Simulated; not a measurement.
# Li3Al2: structure types compared, part 3 of 4

2 trial structures of Li3Al2 are relaxed, then compared.

DFT PBE, scalar-relativistic, plane waves, PAW. The steps go on from the part before.

### Step 7. Coarse relaxation (candidate B)

input.yaml reads:

```yaml
crystal:
  lattice:
    - [3.8640280169, 0.0, 0.0]
    - [-1.9320140084, 3.3463464235, 0.0]
    - [0.0, 0.0, 6.0172648952]
  atoms:
    - { symbol: Li, position: [0.25, 0.25, 0.0] }
    - { symbol: Li, position: [0.75, 0.0, 0.0] }
    - { symbol: Li, position: [0.0, 0.75, 0.0] }
    - { symbol: Al, position: [0.3333333333, 0.6666666667, 0.25] }
    - { symbol: Al, position: [0.6666666667, 0.3333333333, 0.75] }
basis:
  ecutwfc: 420
kpoints:
  mp_grid: { grid: [6, 6, 4] }
hamiltonian:
  xc: pbe
scf:
  occupations: { method: gaussian, width: 0.1 }
  lower_state_search: "off"
output:
  forces: true
  stress: true
  eigenvalues: true
relax:
  adjacent_minimum: "off"
  f_tol: 0.04
  max_steps: 70
  cell: { stress_tol: 0.4 }
```

Launch:

```bash
> dft run input.yaml --threads 1 --pin off --max-ram 2560MiB --backend cpu --events-out ev --progress --plain --runs-dir out
```

What it wrote:

```text
Warning: RAYON_NUM_THREADS=1 ignored (pool sized by the plan → 1); use --threads N
Engine: dft, x86_64-unknown-linux-gnu
Pseudopotentials: kind: paw
Pseudopotential: Li, paw, valence charge 3, recommended cutoff 420 eV (normal), Li.paw
Pseudopotential: Al, paw, valence charge 3, recommended cutoff 420 eV (normal), Al.paw
Functional definition: PBE
  parameter kappa = 0.804
  parameter beta = 0.06672455060314922
  exchange = pbe_x(kappa = kappa, mu = beta*pi^2/3)
  correlation = pbe_c(beta = beta)
Crystal: 5 atoms, lattice volume = 77.805 Å³
Basis set: ecut = 420 eV, 1509 PW (Γ), exchange–correlation on 54×54×90 points (8 copies of the dense FFT grid, shifted against one another)
Bands: 13, of which v1, the nominal top of the filled ones, is band 8 counted from 1 (7 counted from 0)
Symmetry: 6 space group operations
Space group: P321 (ITA 150), of the structure as read, at distance tolerance 4.3e-5 Å
k-points: 24 of 144 (time reversal used)
Non-local potential: Li, projectors of the file, l = 0: 3, l = 1: 2, l = 2: 1
Non-local potential: Al, projectors of the file, l = 0: 2, l = 1: 2, l = 2: 1
PAW form: soft (Blöchl's): semilocal exchange-correlation on the pseudo side does not see the compensation charge
PAW one-centre angular grid: Li, 110 points (default); XC on 64 Gauss nodes
PAW one-centre angular grid: Al, 110 points (default); XC on 64 Gauss nodes
Initial density: superposition of atomic densities (neutral atoms: chi_scale 0, normalization atom), corrected by the library's trained network
Initial wavefunctions: pseudopotential atomic-orbital guess
Functional: x = pbe(κ = 0.804, μ = 0.2195149727645171), c = pbe(β = 0.06672455060314922)
SCF iter   1: F=—  HF=-1680.713480 eV  |F-HF|=—  |Δ(HF+E_count)|=         —  Δρ=5.62e-3  dr2=1.15e-1  ethr=1.77e-3  ⟨swp⟩=6.2  Hψ=2045  notcnv=0
preconditioner: auto → none  [metal: Δε(μ)=0.058 eV  Ē_g=5.901 eV  σ=0.100 eV  W_gap=0.29  n_scr=8 (ndim 8)  ℏωp=12.6 eV  f_vac=0.000  D(μ)=2.26/eV (n_scr^D=22)  sad-step TF]
SCF iter   2: F=—  HF=-1680.698881 eV  |F-HF|=—  |Δ(HF+E_count)|=   1.46e-2  Δρ=3.20e-3  dr2=3.17e-2  ethr=7.67e-4  ⟨swp⟩=1.0  Hψ=504  notcnv=0
SCF iter   3: F=—  HF=-1680.693221 eV  |F-HF|=—  |Δ(HF+E_count)|=   5.66e-3  Δρ=5.39e-4  dr2=1.43e-3  ethr=2.11e-4  ⟨swp⟩=1.2  Hψ=297  notcnv=0
SCF iter   4: F=—  HF=-1680.693000 eV  |F-HF|=—  |Δ(HF+E_count)|=   2.21e-4  Δρ=1.97e-4  dr2=1.01e-4  ethr=9.55e-6  ⟨swp⟩=2.0  Hψ=351  notcnv=0
SCF iter   5: F=—  HF=-1680.692986 eV  |F-HF|=—  |Δ(HF+E_count)|=   1.43e-5  Δρ=4.31e-5  dr2=3.39e-6  ethr=6.70e-7  ⟨swp⟩=2.1  Hψ=340  notcnv=0
SCF iter   6: F=—  HF=-1680.692973 eV  |F-HF|=—  |Δ(HF+E_count)|=   1.31e-5  Δρ=1.59e-5  dr2=3.92e-7  ethr=2.26e-8  ⟨swp⟩=2.4  Hψ=385  notcnv=0
SCF iter   7: F=-1680.692973 eV  HF=-1680.692973 eV  |F-HF|=1.53e-10  |Δ(HF+E_count)|=   9.66e-8  Δρ=1.44e-6  dr2=1.57e-9  ethr=6.67e-10  ⟨swp⟩=7.4  Hψ=1451  notcnv=0
SCF 1 converged in 7 iterations: F = -1680.692973 eV  dr2 = 1.57e-9
relax step   1: F+E_penalty+E_count = -1680.69297274 eV  Δ(F+E_penalty+E_count) = +0.000e0 eV  max|allowed force component| = 4.915e0 eV/Å  Δτ_max = 0.0000 Å  P = +22.363 GPa  Ω = 77.805 Å³  (7 SCF iters, dr2 threshold 1.00e-7 eV, accepted)
Crystal: 5 atoms, lattice volume = 78.712 Å³
Basis set: ecut = 420 eV, 1531 PW (Γ), exchange–correlation on 54×54×90 points (8 copies of the dense FFT grid, shifted against one another)
Initial density: handed on by an earlier stage of this run
Initial wavefunctions: those handed on with the density
SCF iter   1: F=—  HF=-1682.831582 eV  |F-HF|=—  |Δ(HF+E_count)|=         —  Δρ=1.14e-2  dr2=5.16e-1  ethr=3.10e-3  ⟨swp⟩=5.7  Hψ=1814  notcnv=0
preconditioner: auto → none  [metal: Δε(μ)=0.040 eV  Ē_g=5.814 eV  σ=0.100 eV  W_gap=0.22  n_scr=8 (ndim 8)  ℏωp=12.6 eV  f_vac=0.000  D(μ)=3.09/eV (n_scr^D=22)]
SCF iter   2: F=—  HF=-1682.875829 eV  |F-HF|=—  |Δ(HF+E_count)|=   4.42e-2  Δρ=1.14e-2  dr2=6.87e-1  ethr=3.10e-3  ⟨swp⟩=2.4  Hψ=632  notcnv=0  defer=20
SCF iter   3: F=—  HF=-1682.735506 eV  |F-HF|=—  |Δ(HF+E_count)|=   1.40e-1  Δρ=3.29e-3  dr2=1.53e-2  ethr=3.10e-3  ⟨swp⟩=2.0  Hψ=453  notcnv=0  defer=20
SCF iter   4: F=—  HF=-1682.733691 eV  |F-HF|=—  |Δ(HF+E_count)|=   1.82e-3  Δρ=9.00e-4  dr2=4.15e-3  ethr=1.02e-4  ⟨swp⟩=1.8  Hψ=411  notcnv=0  defer=20
SCF iter   5: F=—  HF=-1682.732896 eV  |F-HF|=—  |Δ(HF+E_count)|=   7.94e-4  Δρ=1.06e-4  dr2=3.33e-5  ethr=2.77e-5  ⟨swp⟩=1.5  Hψ=317  notcnv=0  defer=20
SCF iter   6: F=—  HF=-1682.732880 eV  |F-HF|=—  |Δ(HF+E_count)|=   1.60e-5  Δρ=1.84e-5  dr2=4.14e-7  ethr=3.33e-9  ⟨swp⟩=6.6  Hψ=1873  notcnv=0
SCF iter   7: F=-1682.732880 eV  HF=-1682.732881 eV  |F-HF|=2.76e-9  |Δ(HF+E_count)|=   6.66e-8  Δρ=3.52e-6  dr2=1.35e-8  ethr=2.76e-9  ⟨swp⟩=2.3  Hψ=928  notcnv=0
SCF 2 converged in 7 iterations: F = -1682.732880 eV  dr2 = 1.35e-8
relax step   2: F+E_penalty+E_count = -1682.73288050 eV  Δ(F+E_penalty+E_count) = -2.040e0 eV  max|allowed force component| = 3.767e0 eV/Å  Δτ_max = 0.1940 Å  P = +15.657 GPa  Ω = 78.712 Å³  energy of the carried Pulay correction = -1.225e-4 eV  (7 SCF iters, dr2 threshold 5.00e-7 eV, accepted)
Crystal: 5 atoms, lattice volume = 81.766 Å³
Basis set: ecut = 420 eV, 1641 PW (Γ), exchange–correlation on 54×54×90 points (8 copies of the dense FFT grid, shifted against one another)
SCF iter   1: F=—  HF=-1684.976770 eV  |F-HF|=—  |Δ(HF+E_count)|=         —  Δρ=1.37e-2  dr2=8.98e-1  ethr=3.10e-3  ⟨swp⟩=5.0  Hψ=1806  notcnv=0
preconditioner: auto → none  [metal: Δε(μ)=0.041 eV  Ē_g=5.737 eV  σ=0.100 eV  W_gap=0.22  n_scr=8 (ndim 8)  ℏωp=12.3 eV  f_vac=0.000  D(μ)=2.33/eV (n_scr^D=22)]
SCF iter   2: F=—  HF=-1685.092873 eV  |F-HF|=—  |Δ(HF+E_count)|=   1.16e-1  Δρ=1.67e-2  dr2=1.65e0  ethr=3.10e-3  ⟨swp⟩=2.8  Hψ=665  notcnv=0  defer=25
SCF iter   3: F=—  HF=-1684.814000 eV  |F-HF|=—  |Δ(HF+E_count)|=   2.79e-1  Δρ=4.64e-3  dr2=7.17e-2  ethr=3.10e-3  ⟨swp⟩=2.0  Hψ=458  notcnv=0  defer=25
SCF iter   4: F=—  HF=-1684.803716 eV  |F-HF|=—  |Δ(HF+E_count)|=   1.03e-2  Δρ=1.49e-3  dr2=7.68e-3  ethr=4.78e-4  ⟨swp⟩=1.1  Hψ=388  notcnv=0  defer=24
SCF iter   5: F=—  HF=-1684.802503 eV  |F-HF|=—  |Δ(HF+E_count)|=   1.21e-3  Δρ=6.70e-4  dr2=1.14e-3  ethr=5.12e-5  ⟨swp⟩=1.1  Hψ=321  notcnv=0  defer=23
SCF iter   6: F=—  HF=-1684.802324 eV  |F-HF|=—  |Δ(HF+E_count)|=   1.79e-4  Δρ=6.16e-5  dr2=5.30e-6  ethr=7.57e-6  ⟨swp⟩=2.2  Hψ=372  notcnv=0  defer=23
SCF iter   7: F=—  HF=-1684.802303 eV  |F-HF|=—  |Δ(HF+E_count)|=   2.15e-5  Δρ=5.73e-6  dr2=3.57e-8  ethr=3.33e-9  ⟨swp⟩=8.2  Hψ=1843  notcnv=0
SCF iter   8: F=-1684.802303 eV  HF=-1684.802303 eV  |F-HF|=8.62e-11  |Δ(HF+E_count)|=   3.72e-9  Δρ=8.31e-7  dr2=7.98e-10  ethr=2.38e-10  ⟨swp⟩=2.0  Hψ=877  notcnv=0
SCF 3 converged in 8 iterations: F = -1684.802303 eV  dr2 = 7.98e-10
relax step   3: F+E_penalty+E_count = -1684.80230267 eV  Δ(F+E_penalty+E_count) = -2.069e0 eV  max|allowed force component| = 2.584e0 eV/Å  Δτ_max = 0.1949 Å  P = +9.566 GPa  Ω = 81.766 Å³  energy of the carried Pulay correction = -5.250e-4 eV  (8 SCF iters, dr2 threshold 5.00e-7 eV, accepted)
[... from here on, the SCF cycles and remarks between the steps are left out ...]
relax step   4: F+E_penalty+E_count = -1686.11203123 eV  Δ(F+E_penalty+E_count) = -1.310e0 eV  max|allowed force component| = 1.380e0 eV/Å  Δτ_max = 0.1949 Å  P = +5.824 GPa  Ω = 85.091 Å³  energy of the carried Pulay correction = -9.460e-4 eV  (7 SCF iters, dr2 threshold 5.00e-7 eV, accepted)
relax step   5: F+E_penalty+E_count = -1686.91520478 eV  Δ(F+E_penalty+E_count) = -8.032e-1 eV  max|allowed force component| = 4.713e-1 eV/Å  Δτ_max = 0.1903 Å  P = +3.195 GPa  Ω = 90.894 Å³  energy of the carried Pulay correction = -1.641e-3 eV  (8 SCF iters, dr2 threshold 5.00e-7 eV, accepted)
relax step   6: F+E_penalty+E_count = -1687.36127789 eV  Δ(F+E_penalty+E_count) = -4.461e-1 eV  max|allowed force component| = 5.742e-1 eV/Å  Δτ_max = 0.0954 Å  P = +1.446 GPa  Ω = 95.602 Å³  energy of the carried Pulay correction = -2.172e-3 eV  (6 SCF iters, dr2 threshold 5.00e-7 eV, accepted)
relax step   7: F+E_penalty+E_count = -1687.81605498 eV  Δ(F+E_penalty+E_count) = -4.548e-1 eV  max|allowed force component| = 6.691e-1 eV/Å  Δτ_max = 0.1272 Å  P = +0.514 GPa  Ω = 96.362 Å³  energy of the carried Pulay correction = -2.255e-3 eV  (7 SCF iters, dr2 threshold 5.00e-7 eV, accepted)
relax step   8: F+E_penalty+E_count = -1688.23895314 eV  Δ(F+E_penalty+E_count) = -4.229e-1 eV  max|allowed force component| = 7.569e-1 eV/Å  Δτ_max = 0.1307 Å  P = -0.257 GPa  Ω = 95.107 Å³  energy of the carried Pulay correction = -2.117e-3 eV  (6 SCF iters, dr2 threshold 5.00e-7 eV, accepted)
relax step   9: F+E_penalty+E_count = -1688.62269792 eV  Δ(F+E_penalty+E_count) = -3.837e-1 eV  max|allowed force component| = 6.914e-1 eV/Å  Δτ_max = 0.1291 Å  P = -0.233 GPa  Ω = 92.634 Å³  energy of the carried Pulay correction = -1.841e-3 eV  (6 SCF iters, dr2 threshold 5.00e-7 eV, accepted)
relax step  10: F+E_penalty+E_count = -1688.83082975 eV  Δ(F+E_penalty+E_count) = -2.081e-1 eV  max|allowed force component| = 1.660e-1 eV/Å  Δτ_max = 0.2000 Å  P = +0.007 GPa  Ω = 91.262 Å³  energy of the carried Pulay correction = -1.684e-3 eV  (6 SCF iters, dr2 threshold 5.00e-7 eV, accepted)
relax step  11: F+E_penalty+E_count = -1688.83689120 eV  Δ(F+E_penalty+E_count) = -6.061e-3 eV  max|allowed force component| = 1.835e-2 eV/Å  Δτ_max = 0.0465 Å  P = -0.028 GPa  Ω = 91.119 Å³  energy of the carried Pulay correction = -1.667e-3 eV  (5 SCF iters, dr2 threshold 5.00e-7 eV, accepted)
relax step  12: F+E_penalty+E_count = -1688.89302924 eV  Δ(F+E_penalty+E_count) = -5.614e-2 eV  max|allowed force component| = 1.860e-2 eV/Å  Δτ_max = 0.0000 Å  P = +0.432 GPa  Ω = 91.119 Å³  stress off target by 6.77e-1 GPa  SCF on the basis re-selected at this cell (its energy is not comparable with the rows above)  (6 SCF iters)
relax step  13: F+E_penalty+E_count = -1688.89728893 eV  Δ(F+E_penalty+E_count) = -4.260e-3 eV  max|allowed force component| = 7.942e-3 eV/Å  Δτ_max = 0.0014 Å  P = -0.144 GPa  Ω = 92.870 Å³  energy of the carried Pulay correction = -2.893e-4 eV  (4 SCF iters, dr2 threshold 5.00e-7 eV, accepted)
iter 1 solved again at ethr=2.55e-9 eV; its pass at ethr=3.10e-3 eV (dr2=3.83e-7 eV) is discarded
SCF iter   1: F=—  HF=-1688.897517 eV  |F-HF|=—  |Δ(HF+E_count)|=         —  Δρ=5.71e-5  dr2=3.15e-7  ethr=2.55e-9  ⟨swp⟩=3.6  Hψ=2954  notcnv=0
preconditioner: auto → none  [insulator: Δε(μ)=0.122 eV  Ē_g=5.842 eV  σ=0.100 eV  W_gap=0.51  n_scr=8 (ndim 8)  ℏωp=11.6 eV  f_vac=0.000  D(μ)=1.91/eV (n_scr^D=8)  ε∞_Penn≈4.9]
SCF iter   2: F=—  HF=-1688.897610 eV  |F-HF|=—  |Δ(HF+E_count)|=   9.22e-5  Δρ=2.83e-5  dr2=3.17e-8  ethr=2.10e-9  ⟨swp⟩=2.6  Hψ=478  notcnv=0
SCF iter   3: F=—  HF=-1688.897615 eV  |F-HF|=—  |Δ(HF+E_count)|=   5.54e-6  Δρ=1.52e-5  dr2=6.99e-9  ethr=2.13e-11  ⟨swp⟩=5.3  Hψ=1307  notcnv=0
SCF iter   4: F=-1688.897617 eV  HF=-1688.897617 eV  |F-HF|=3.02e-9  |Δ(HF+E_count)|=   2.23e-6  Δρ=6.51e-7  dr2=1.76e-10  ethr=2.13e-11  ⟨swp⟩=4.8  Hψ=1242  notcnv=0
SCF 14 converged in 4 iterations: F = -1688.897617 eV  dr2 = 1.76e-10
relax step  14: F+E_penalty+E_count = -1688.89761741 eV  Δ(F+E_penalty+E_count) = -3.285e-4 eV  max|allowed force component| = 7.909e-3 eV/Å  Δτ_max = 0.0000 Å  P = -0.143 GPa  Ω = 92.870 Å³  stress off target by 2.71e-1 GPa  SCF on the basis re-selected at this cell (its energy is not comparable with the rows above)  (4 SCF iters)
basis re-selected at this cell: Δ(F+E_penalty+E_count) = -3.285e-4 eV, ΔP = +0.001 GPa vs the last step (what re-selecting the basis moved, of the pressure what is left beyond the Pulay correction that the steps carried, after the strain that the cell walked since its last selection, with what the two solves' SCF thresholds leave and, on support functions, any second-order correction that the steps lacked; it is no measure of the basis error at this ecutwfc). This SCF's stress stands 2.71e-1 GPa from its target on what of the cell is left free (relax.cell.stress_tol is 4.00e-1 GPa) and its largest allowed force component is 7.91e-3 eV/Å (relax.f_tol is 4.00e-2 eV/Å): within both
SCF converged after 4 iterations
Free energy (F): -1688.897617 eV
Harris-Foulkes:  -1688.897617 eV  (|F-HF|=3.02e-9)
Internal energy: -1688.888049 eV  (E = F + TS)
E sigma→0 (E₀):  -1688.892833 eV
Entropy (-TS):   -0.009568 eV (-1.914 meV/atom)
Fermi energy:    3.166260 eV
--- Per-component energies (eV) ---
  E_band       = -255.528983
  E_kinetic    = 107.175491
  E_local      = -396.943908  (includes V_loc(G=0)·N_el)
  E_nonlocal   = -78.159944
  E_hartree    = 126.588175
  E_xc         = -108.578332
  E_vxc        = -95.340346  (∫ρ·V_xc dr)
  E_paw        = -997.864890  (= ΣΔE_a)
  E_vpaw       = -45.436579  (= ΣTr[D̂ρ^β])
  E_aug_tail   = 0.000027  (compensation charges beyond the density's cutoff)
  E_ewald      = -341.104667
  E_smearing   = -0.009568  (= −TS)
  E_closure    = 0.000000  (closes the sum)
  Σ components = -1688.897617   (vs F -1688.897617, Δ=0.00e0)
--- Forces (eV/Å), atoms counted from 1 ---
  atom   1  Li     0.00395444     0.00684928    -0.00000000
  atom   2  Li    -0.00790887     0.00000000     0.00000000
  atom   3  Li     0.00395444    -0.00684928     0.00000000
  atom   4  Al     0.00000000    -0.00000000    -0.00015380
  atom   5  Al     0.00000000     0.00000000     0.00015380
  max |Σ_I F_I| component: 4.94e-17 eV/Å
--- Stress (GPa, compression-positive) ---
       -0.079174       0.000000       0.000000
        0.000000      -0.079174       0.000000
        0.000000       0.000000      -0.270829
  P = ⅓ Tr σ = -0.1431 GPa (-1.431 kbar)
--- Band table (eV; the first three rows and the last of 24) ---
  k-point 0: bands = ["-43.0590", "-43.0221", "-43.0221", "-4.0025", "1.8865", "2.4732", "2.8568", "2.8568", "4.7185", "5.1356", "5.1356", "5.6186", "8.3014"]
  k-point 1: bands = ["-43.0590", "-43.0221", "-43.0221", "-3.8126", "0.5891", "2.9108", "3.0566", "3.0567", "5.1820", "5.1821", "5.6902", "6.2881", "7.2108"]
  k-point 2: bands = ["-43.0589", "-43.0221", "-43.0221", "-3.5723", "-0.2858", "3.2789", "3.2789", "4.1316", "4.2870", "5.8049", "5.8049", "5.8938", "5.8938"]
  k-point 23: bands = ["-43.0348", "-43.0348", "-43.0336", "-1.4615", "-1.4615", "0.9935", "1.2744", "1.2744", "3.0046", "7.7658", "7.7658", "7.7915", "9.3517"]
--- Relaxed structure (12 steps of the walk, 12 accepted, 2 SCFs on fresh bases) ---
  F+E_penalty+E_count = -1688.89761741 eV   max|allowed force component| = 7.909e-3 eV/Å   (the final SCF, on the basis selected at the relaxed cell)
  cell:  # Å, volume = 92.8704 Å³
    - [4.852072338154868, -3.6249161086354145e-11, -9.078920151140219e-19]
    - [-2.4260361690460415, 4.202017905859999, 1.81578403022809e-18]
    - [-1.4138165477245927e-18, 2.4488020932829413e-18, 4.5550381820672445]
  atoms:
    - { symbol: Li, position: [0.33513869426133, 0.33513869426133, 1.934173866795258e-18] }
    - { symbol: Li, position: [0.6648613057386702, 9.621890142495102e-18, 1.934173866795261e-18] }
    - { symbol: Li, position: [6.852282453586049e-51, 0.6648613057386701, -1.100753875015038e-18] }
    - { symbol: Al, position: [0.33333333333333326, 0.6666666666666667, 0.5000071849160923] }
    - { symbol: Al, position: [0.6666666666666666, 0.3333333333333333, 0.4999928150839075] }
```

Run time: 22 s. Hardware: 1 thread of Intel Xeon 6975P-C (Granite Rapids), shared host; peak memory 0.38 GiB.

The steps of the relaxation:

| step | E - E(step 1) (eV/cell) | largest force component (eV/Å) | pressure (GPa) | volume (Å³) |
| --- | --- | --- | --- | --- |
| 1 | 0.0000 | 4.9147 | 22.36 | 77.81 |
| 2 | -2.0399 | 3.7666 | 15.66 | 78.71 |
| 3 | -4.1093 | 2.5836 | 9.57 | 81.77 |
| 4 | -5.4191 | 1.3803 | 5.82 | 85.09 |
| 5 | -6.2222 | 0.4713 | 3.20 | 90.89 |
| 6 | -6.6683 | 0.5742 | 1.45 | 95.60 |
| 7 | -7.1231 | 0.6691 | 0.51 | 96.36 |
| 8 | -7.5460 | 0.7569 | -0.26 | 95.11 |
| 9 | -7.9297 | 0.6914 | -0.23 | 92.63 |
| 10 | -8.1379 | 0.1660 | 0.01 | 91.26 |
| 11 | -8.1439 | 0.0183 | -0.03 | 91.12 |
| 12 | -8.2001 | 0.0186 | 0.43 | 91.12 |
| 13 | -8.2043 | 0.0079 | -0.14 | 92.87 |
| 14 | -8.2046 | 0.0079 | -0.14 | 92.87 |

Step 1 is the start. Steps 12, 14 each repeat the geometry before them on a plane-wave basis chosen anew, so the energy can jump there without any move.

|  | before | after | change |
| --- | --- | --- | --- |
| a (Å) | 3.864 | 4.852 | +25.6 % |
| b (Å) | 3.864 | 4.852 | +25.6 % |
| c (Å) | 6.017 | 4.555 | -24.3 % |
| volume (Å³/atom) | 15.56 | 18.57 | +19.4 % |
| shortest distance (Å) | 1.673 | 2.791 | +66.8 % |
| space group (0.01 Å) | P321 | P-62m | changed |

(Continued in part 4 of 4.)
